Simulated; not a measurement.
# C₂H₆AlNO: inputs that go wrong

3 inputs were typed for C₂H₆AlNO. Each is run as it stands; the log then has to tell whether the result can be used.

Computed with an electronic-structure code, Gaussian basis. Level: the settings change from run to run.

## Step 1: The geometry

The structure was relaxed beforehand with PBE0-D4 in a triple-zeta def2 set.

SMILES `O[CH]1C[NH][AlH]1`, 11 atoms, charge 0, spin multiplicity 1.

Atoms are counted from 1 here; the program's logs count them from 0.

Bond lengths: O1–C2 1.428 Å, O1–H6 0.959 Å, C2–C3 1.547 Å, C2–Al5 1.996 Å, C2–H7 1.096 Å, C3–N4 1.471 Å, C3–H8 1.098 Å, C3–H9 1.096 Å, N4–Al5 1.761 Å, N4–H10 1.005 Å, Al5–H11 1.586 Å. Angles: C2–O1–H6 108.0°, O1–C2–C3 109.5°, O1–C2–Al5 120.5°, O1–C2–H7 110.1°, C3–C2–Al5 83.7°, C3–C2–H7 110.2°, Al5–C2–H7 119.0°, C2–C3–N4 103.5°, C2–C3–H8 111.8°, C2–C3–H9 108.3°, N4–C3–H8 112.1°, N4–C3–H9 112.9°, H8–C3–H9 108.2°, C3–N4–Al5 94.8°, C3–N4–H10 117.9°, Al5–N4–H10 147.3°, C2–Al5–N4 78.0°, C2–Al5–H11 147.3° and more.

## Step 2: Attempt 1

in.yaml

```yaml
crystal:
  periodic: [false, false, false]
  atoms:
    - {symbol: O, position_ang: [-1.673806, 0.515349, 0.878518]}
    - {symbol: C, position_ang: [-0.508361, 0.697283, 0.073691]}
    - {symbol: C, position_ang: [0.694905, -0.011465, 0.740414]}
    - {symbol: N, position_ang: [1.151062, -0.955618, -0.291579]}
    - {symbol: Al, position_ang: [-0.117982, -0.543004, -1.440292]}
    - {symbol: H, position_ang: [-2.423409, 0.873198, 0.399223]}
    - {symbol: H, position_ang: [-0.297640, 1.766390, -0.047384]}
    - {symbol: H, position_ang: [1.480326, 0.700423, 1.024840]}
    - {symbol: H, position_ang: [0.339739, -0.511100, 1.649167]}
    - {symbol: H, position_ang: [1.959330, -1.517742, -0.090396]}
    - {symbol: H, position_ang: [-0.538664, -1.070612, -2.875703]}
basis:
  gaussian: {orbitals: cc-pVTZ}
magnetization: {spin_polarized: true, initial_magnetization: 2}
hamiltonian: {xc: {name: RPBE}, dispersion: d3bjatm}
accuracy: high
kpoints: {mp_grid: {grid: [2, 2, 2]}}
output: {forces: true}
```

Started as:

```bash
$ dft run in.yaml --threads 4 --pin off --events-out ev --progress --plain --max-ram 10444MiB
```

The program printed:

```text
Error: invalid value for `basis.gaussian`: such a run doesn't read kpoints; remove what it names
```

Wall time 0.05 s (4 threads of Intel Xeon Platinum 8488C, shared host).

Diagnosis: The program refused the input. The input holds a key that doesn't belong there. It also asks for charge 0 and multiplicity 3, another species or state than the molecule above. To mend it, remove the key, or spell it as the input reference has it, and set charge and spin to those of the species named.

## Step 3: Attempt 2

in.yaml

```yaml
crystal:
  periodic: [true, true, true]
  atoms:
    - {symbol: O, position_ang: [-1.673806, 0.515349, 0.878518]}
    - {symbol: C, position_ang: [-0.508361, 0.697283, 0.073691]}
    - {symbol: C, position_ang: [0.694905, -0.011465, 0.740414]}
    - {symbol: N, position_ang: [1.151062, -0.955618, -0.291579]}
    - {symbol: Al, position_ang: [-0.117982, -0.543004, -1.440292]}
    - {symbol: H, position_ang: [-2.423409, 0.873198, 0.399223]}
    - {symbol: H, position_ang: [-0.297640, 1.766390, -0.047384]}
    - {symbol: H, position_ang: [1.480326, 0.700423, 1.024840]}
    - {symbol: H, position_ang: [0.339739, -0.511100, 1.649167]}
    - {symbol: H, position_ang: [1.959330, -1.517742, -0.090396]}
    - {symbol: H, position_ang: [-0.538664, -1.070612, -2.875703]}
basis:
  gaussian: {orbitals: def2-TZVP, point_charges: [{charge: 0.50, position_ang: [4.884, 0.343, 0.252]}]}
hamiltonian: {xc: {name: wB97X-V}}
scf: {lower_state_search: full}
output: {forces: true}
```

The command is unchanged.

The program printed:

```text
Error: YAML parse error: error: line 2 column 3: crystal: missing field `lattice` (a structure is typed as `lattice` and `atoms`, a molecule's as `atoms` in Å alone, or read from a run's directory, `checkpoint`)
 --> <input>:2:3
  |
1 | crystal:
2 |   periodic: [true, true, true]
  |   ^ crystal: missing field `lattice` (a structure is typed as `lattice` and `atoms`, a molecule's as `atoms` in Å alone, or read from a run's directory, `checkpoint`)
3 |   atoms:
4 |     - {symbol: O, position_ang: [-1.673806, 0.515349, 0.878518]}
  |
```

It took 0.05 s on 4 threads of Intel Xeon Platinum 8488C, shared host.

What is wrong: The program refused the input. The molecule is marked periodic without a cell. Cure: set periodic to false, or give a lattice, and remove the point charge.

## Step 4: Attempt 3

in.yaml

```yaml
crystal:
  periodic: [false, false, false]
  atoms:
    - {symbol: O, position_ang: [-3.682372, 1.133767, 1.932740]}
    - {symbol: C, position_ang: [-1.118394, 1.534022, 0.162120]}
    - {symbol: C, position_ang: [1.528792, -0.025223, 1.628910]}
    - {symbol: N, position_ang: [2.532336, -2.102360, -0.641474]}
    - {symbol: Al, position_ang: [-0.259559, -1.194609, -3.168643]}
    - {symbol: H, position_ang: [-5.331499, 1.921036, 0.878290]}
    - {symbol: H, position_ang: [-0.654809, 3.886057, -0.104244]}
    - {symbol: H, position_ang: [3.256717, 1.540930, 2.254649]}
    - {symbol: H, position_ang: [0.747426, -1.124419, 3.628168]}
    - {symbol: H, position_ang: [4.310526, -3.339032, -0.198871]}
    - {symbol: H, position_ang: [-1.185061, -2.355347, -6.326547]}
basis:
  gaussian: {orbitals: aug-cc-pVDZ, point_charges: [{charge: -1.00, position_ang: [5.444, -0.294, -0.731]}]}
hamiltonian: {xc: {name: SPW92}}
accuracy: high
scf: {lower_state_search: full}
```

The command is unchanged.

The program printed, cut to the lines that bear on the results:

```text
Functional definition: SPW92
  name "SPW92"
  cite "Dirac, Proc. Camb. Phil. Soc. 26, 376 (1930) doi:10.1017/S0305004100016108"
  cite "Slater, Phys. Rev. 81, 385 (1951) doi:10.1103/PhysRev.81.385"
  cite "Perdew & Wang, Phys. Rev. B 45, 13244 (1992) doi:10.1103/PhysRevB.45.13244"
[...]
3688 factors; integrals over basis functions are off by at most 9.3e-8 eV
[...]
mean field -12185.57238435 eV, -447.8115254471 hartree, gradient 2.5e-8 eV, S^2 0.000000; 18 other end points of the search recorded, 0 dependent functions left out
reference -12185.57239518 eV, -447.8115258453 hartree; 23, 23 occupied and 150, 150 virtual orbitals, 3688 factors
Total energy: -12185.57239518 eV, -447.8115258453 hartree
```

Wall time 16 s (4 threads of Intel Xeon Platinum 8488C, shared host); peak memory 0.82 GiB.

What is wrong: It ended without an error, which proves nothing about the input. The geometry is stretched to more than twice its size. The shortest distance is 2.11 Å (O1–H6), against 0.96 Å in the relaxed molecule. Its energy is no property of the relaxed molecule. Fix: use the relaxed coordinates, and remove the point charge.

## Step 5: How the tries ended

```
attempt              level      ended                                                  cause    time
      1       RPBE/cc-pVTZ    refused        the input holds a key that doesn't belong there  0.05 s
      2  wB97X-V/def2-TZVP    refused         the molecule is marked periodic without a cell  0.05 s
      3  SPW92/aug-cc-pVDZ  converged  the geometry is stretched to more than twice its size    16 s
```

2 refused, 1 converged. A refusal costs next to no computing time. The dangerous case is the input that converges on a wrong geometry, charge, spin, basis or grid: often only a look at the input shows it.
